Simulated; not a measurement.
# TiTc: stress in a strained cell, part 2 of 2

TiTc is deformed so: zz strain of -2 %. What stress and forces result, by LAPW, PAW and all-electron datasets made for the crystal?

DFT PBEsol; a database cell (COD). «Crystal datasets» are all-electron PAW datasets made for this crystal. Earlier steps stand in the parts before.

### Step 5. Datasets made for this crystal

input.yaml reads:

```yaml
crystal:
  lattice:
    - [3.11, 0.0, 0.0]
    - [0.0, 3.11, 0.0]
    - [0.0, 0.0, 3.0478]
  atoms:
    - { symbol: Ti, position: [0.5, 0.5, 0.5] }
    - { symbol: Tc, position: [0.0, 0.0, 0.0] }
kpoints:
  mp_grid: { grid: [12, 12, 12] }
scf:
  occupations: { method: fermi_dirac, width: 0.08 }
hamiltonian:
  xc: pbesol
  pseudopotentials: { kind: all_electron, datasets: crystal }
output:
  forces: true
  stress: true
  eigenvalues: true
  efg: { contact_densities: true }
```

The run is started by

```console
$ dft run input.yaml --threads 1 --pin off --max-ram 3072MiB --backend cpu --events-out ev --progress --plain --runs-dir out
```

The log of the run:

```text
hamiltonian.pseudopotentials.datasets: crystal makes datasets for this crystal and solves the spheres of its atoms anew in each pass: cutoff 280.0 eV, the density's 1120.0 eV; for an error of 0.50 meV an atom under PBE, 1.0 meV for the cell; an energy difference from a run of another recipe may be off by several times the error for the cell, under r2SCAN by more, where some 0.1 meV an atom stays at smaller errors; Ti in spheres of 1.296 Å, 12 of its electrons in bands; Tc in spheres of 1.376 Å, 15 of its electrons in bands
band count auto-derived: 21 (N_el = 27.0; filled up to band 14; 18 by the electrons, moments and atoms)
Tc: output.efg is read without spin–orbit coupling, which moves field gradients at and beside such atoms by some per cent and up to a factor of two; PAW files take it under magnetization.noncollinear and magnetization.spin_orbit
Engine: dft
Pseudopotentials: kind: all_electron
Pseudopotential: Ti, paw, valence charge 12, recommended cutoff 280 eV (normal), Koelling and Harmon's equation, gaussian nucleus
Pseudopotential: Tc, paw, valence charge 15, recommended cutoff 280 eV (normal), Koelling and Harmon's equation, gaussian nucleus
Functional definition: PBEsol
  exchange = pbesol_x
  correlation = pbesol_c
Crystal: 2 atoms, lattice volume = 29.479 Å³
Basis set: ecut = 280 eV, 309 PW (Γ), exchange–correlation on 36×36×36 points (8 copies of the dense FFT grid, shifted against one another)
Bands: 21, of which v1, the nominal top of the filled ones, is band 14 counted from 1 (13 counted from 0)
Symmetry: 16 space group operations
Space group: P4/mmm (ITA 123), of the structure as read, at distance tolerance 3.1e-5 Å
k-points: 196 of 1728
Non-local potential: Ti, projectors of the file, l = 0: 2, l = 1: 2, l = 2: 2
Non-local potential: Tc, projectors of the file, l = 0: 2, l = 1: 2, l = 2: 2
PAW form: soft (Blöchl's): semilocal exchange-correlation on the pseudo side does not see the compensation charge
PAW one-centre angular grid: Ti, 590 points (default); XC on its mesh's 1931 points in the sphere
PAW one-centre angular grid: Tc, 590 points (default); XC on its mesh's 1883 points in the sphere
Initial density: superposition of atomic densities (neutral atoms: chi_scale 0, normalization atom)
Initial wavefunctions: pseudopotential atomic-orbital guess
Functional: x = pbesol(κ = 0.804, μ = 0.12345679012345678), c = pbesol(β = 0.046)
iter 1 solved again at ethr=3.55e-2 eV; its pass at ethr=1.00e-1 eV (dr2=9.59e0 eV) is discarded
SCF iter   1: F=—  HF=-139776.138095 eV  |F-HF|=—  |Δ(HF+E_count)|=         —  Δρ=1.53e-1  dr2=9.79e0  ethr=3.55e-2  ⟨swp⟩=2.0  Hψ=21628  notcnv=0
preconditioner: auto → none  [metal: Δε(μ)=0.009 eV  Ē_g=6.827 eV  σ=0.080 eV  W_gap=0.03  n_scr=6 (ndim 8)  ℏωp=22.7 eV  f_vac=0.000  D(μ)=1.71/eV (n_scr^D=18)  sad-step TF]
SCF iter   2: F=—  HF=-139774.919087 eV  |F-HF|=—  |Δ(HF+E_count)|=    1.22e0  Δρ=6.45e-2  dr2=1.28e0  ethr=3.55e-2  ⟨swp⟩=2.0  Hψ=8243  notcnv=0
SCF iter   3: F=—  HF=-139774.791257 eV  |F-HF|=—  |Δ(HF+E_count)|=   1.28e-1  Δρ=7.38e-2  dr2=2.69e0  ethr=4.74e-3  ⟨swp⟩=3.1  Hψ=11097  notcnv=0  defer=1
SCF iter   4: F=—  HF=-139774.627136 eV  |F-HF|=—  |Δ(HF+E_count)|=   1.64e-1  Δρ=5.23e-2  dr2=1.26e0  ethr=4.74e-3  ⟨swp⟩=3.1  Hψ=9598  notcnv=0  defer=1
SCF iter   5: F=—  HF=-139774.606660 eV  |F-HF|=—  |Δ(HF+E_count)|=   2.05e-2  Δρ=2.26e-2  dr2=2.36e-1  ethr=4.67e-3  ⟨swp⟩=2.0  Hψ=8233  notcnv=0  defer=1
SCF iter   6: F=—  HF=-139774.608968 eV  |F-HF|=—  |Δ(HF+E_count)|=   2.31e-3  Δρ=9.52e-3  dr2=4.13e-2  ethr=8.75e-4  ⟨swp⟩=2.1  Hψ=10790  notcnv=0  defer=5
iter 7 solved again at ethr=2.72e-7 eV; its pass at ethr=1.53e-4 eV (dr2=7.36e-5 eV) is discarded
SCF iter   7: F=—  HF=-139774.607945 eV  |F-HF|=—  |Δ(HF+E_count)|=   1.02e-3  Δρ=5.59e-4  dr2=9.29e-5  ethr=2.72e-7  ⟨swp⟩=3.0  Hψ=17763  notcnv=0  defer=2
SCF iter   8: F=—  HF=-139774.607930 eV  |F-HF|=—  |Δ(HF+E_count)|=   1.55e-5  Δρ=4.63e-4  dr2=1.09e-4  ethr=2.72e-7  ⟨swp⟩=3.0  Hψ=7375  notcnv=0
SCF iter   9: F=—  HF=-139774.607921 eV  |F-HF|=—  |Δ(HF+E_count)|=   8.68e-6  Δρ=2.22e-5  dr2=1.57e-7  ethr=2.72e-7  ⟨swp⟩=2.0  Hψ=6849  notcnv=0
SCF iter  10: F=-139774.607921 eV  HF=-139774.607921 eV  |F-HF|=5.47e-9  |Δ(HF+E_count)|=   3.31e-8  Δρ=6.89e-6  dr2=1.20e-8  ethr=5.82e-10  ⟨swp⟩=3.4  Hψ=8063  notcnv=0
SCF 1 converged in 10 iterations: F = -139774.607923 eV  dr2 = 1.20e-8
  Residual-converged pass: ⟨swp⟩=3.9  Hψ=9352  notcnv=0  max |occ|·‖R‖ = 5.2e-6 eV (tolerance 5.3e-6 eV)  dr2=1.19e-8  dr2_onsite=5.72e-9  max |Δocc| = 2.2e-9
SCF converged after 10 iterations
Free energy (F): -139774.607923 eV
Harris-Foulkes:  -139774.607923 eV  (|F-HF|=5.47e-9)
Internal energy: -139774.574254 eV  (E = F + TS)
E sigma→0 (E₀):  -139774.591088 eV
Entropy (-TS):   -0.033669 eV (-16.834 meV/atom)
Past the cutoff: the bands carry plane waves up to 1.75 times it, of which those up to 1.5 times it add -0.000398 eV an atom, each by itself; the spheres take 0.000165 eV an atom off the energy for waves past 1.75 times it
By the cutoff:   a pressure is off by up to 0.006 GPa (1.2 times the spheres' own share and the shells' term, over an atom's volume, and 0.004 GPa: a bound that held against runs at twice the plane waves)
Past the cutoffs: a stress includes 0.0008 GPa for waves and charges beyond them, in addition to the slope of what the spheres take
In the spheres:  the bands' charges fall short by 1.6e-7 e at most (sound up to 1e-3)
Fermi energy:    19.719305 eV
--- Per-component energies (eV) ---
  The terms above E_closure are by the made datasets' own strengths, without shells solved beside the bands.
--- Forces (eV/Å), atoms counted from 1 ---
  atom   1  Ti     0.00000000    -0.00000000     0.00000000
  atom   2  Tc     0.00000000     0.00000000     0.00000000
  max |Σ_I F_I| component: 1.26e-29 eV/Å
--- Stress (GPa, compression-positive) ---
       -5.702956       0.000000       0.000000
        0.000000      -5.702956       0.000000
        0.000000       0.000000      -1.003539
  P = ⅓ Tr σ = -4.1365 GPa (-41.365 kbar)
--- PAW observables at the nuclei: V_zz in 10²¹ V/m², potentials from the cell's mean, atoms counted from 1 ---
  atom   1  Ti V_zz =    -0.185334   η = 0.0000   by run symmetry: allowed
            electrostatic potential = -2536.231560 V   contact ρ = 56693.071531 e/Å³
  atom   2  Tc V_zz =    -0.725275   η = 0.0000   by run symmetry: allowed
            electrostatic potential = -6576.804023 V   contact ρ = 654282.162333 e/Å³
--- Band table (eV; the first three rows and the last of 196) ---
  k-point 0: bands = ["-46.2635", "-36.2604", "-18.3013", "-18.3013", "-18.2708", "-12.5243", "-12.5243", "-12.4999", "13.2366", "15.6193", "15.6646", "19.3400", "19.5341", "19.5341", "22.1920", "22.4215", "24.0532", "24.0532", "24.1037"]
  k-point 1: bands = ["-46.2621", "-36.2593", "-18.2985", "-18.2985", "-18.2857", "-12.5254", "-12.5254", "-12.5193", "13.3868", "15.6952", "15.7831", "19.3969", "19.5010", "19.5010", "22.2561", "22.2702", "23.7371", "23.7371", "24.0128"]
  k-point 2: bands = ["-46.2581", "-36.2561", "-18.3261", "-18.2909", "-18.2909", "-12.5722", "-12.5285", "-12.5285", "13.8190", "15.9190", "16.1138", "19.4166", "19.4166", "19.5636", "21.8443", "22.4379", "23.0360", "23.0360", "23.7540"]
  k-point 195: bands = ["-46.2118", "-36.2014", "-18.4585", "-18.4374", "-18.4374", "-12.7463", "-12.7275", "-12.7275", "17.2315", "17.2315", "17.3431", "19.0991", "19.0991", "19.2053", "21.9170", "22.0645", "23.3640", "23.4633", "30.3991"]
```

It took 27 s on 1 thread of Arm Neoverse V2, shared host; peak memory 0.68 GiB.

This run gives: pressure -4.14 GPa; no gap; Vzz Ti1 -0.19 (η = 0.00), Tc2 -0.73 (η = 0.00) (10²¹ V/m²).

### Step 6. Stress and forces compared

Stress (GPa, compression positive):

| method | xx | yy | zz | yz | xz | xy |
| --- | --- | --- | --- | --- | --- | --- |
| LAPW | -5.71 | -5.71 | -1.01 | 0.00 | 0.00 | 0.00 |
| PAW | -5.72 | -5.72 | -1.02 | 0.00 | 0.00 | 0.00 |
| crystal datasets | -5.70 | -5.70 | -1.00 | 0.00 | 0.00 | 0.00 |

```
          method  pressure (GPa)  Vzz Ti1 (10²¹ V/m²)  Vzz Tc2 (10²¹ V/m²)  SCF cycles, all passes
            LAPW           -4.14                    –                    –                      11
             PAW           -4.15                -0.18                -0.73                       6
crystal datasets           -4.14                -0.19                -0.73                      10
```

### Step 7. What came out

What follows sums up all 2 parts.

| quantity | value |
| --- | --- |
| pressure | LAPW -4.14, PAW -4.15, crystal datasets -4.14 GPa |
| largest shear or deviatoric stress (LAPW) | 3.13 GPa |

In words: The largest part of the stress beyond the pressure is 3.13 GPa in size, in the zz component; the atoms are carried along and not relaxed. No run of the undeformed cell stands beside it, so the pressure holds what the given cell had before the change. PAW: stress within 0.01 GPa of LAPW. Crystal datasets: stress within 0.01 GPa of LAPW.
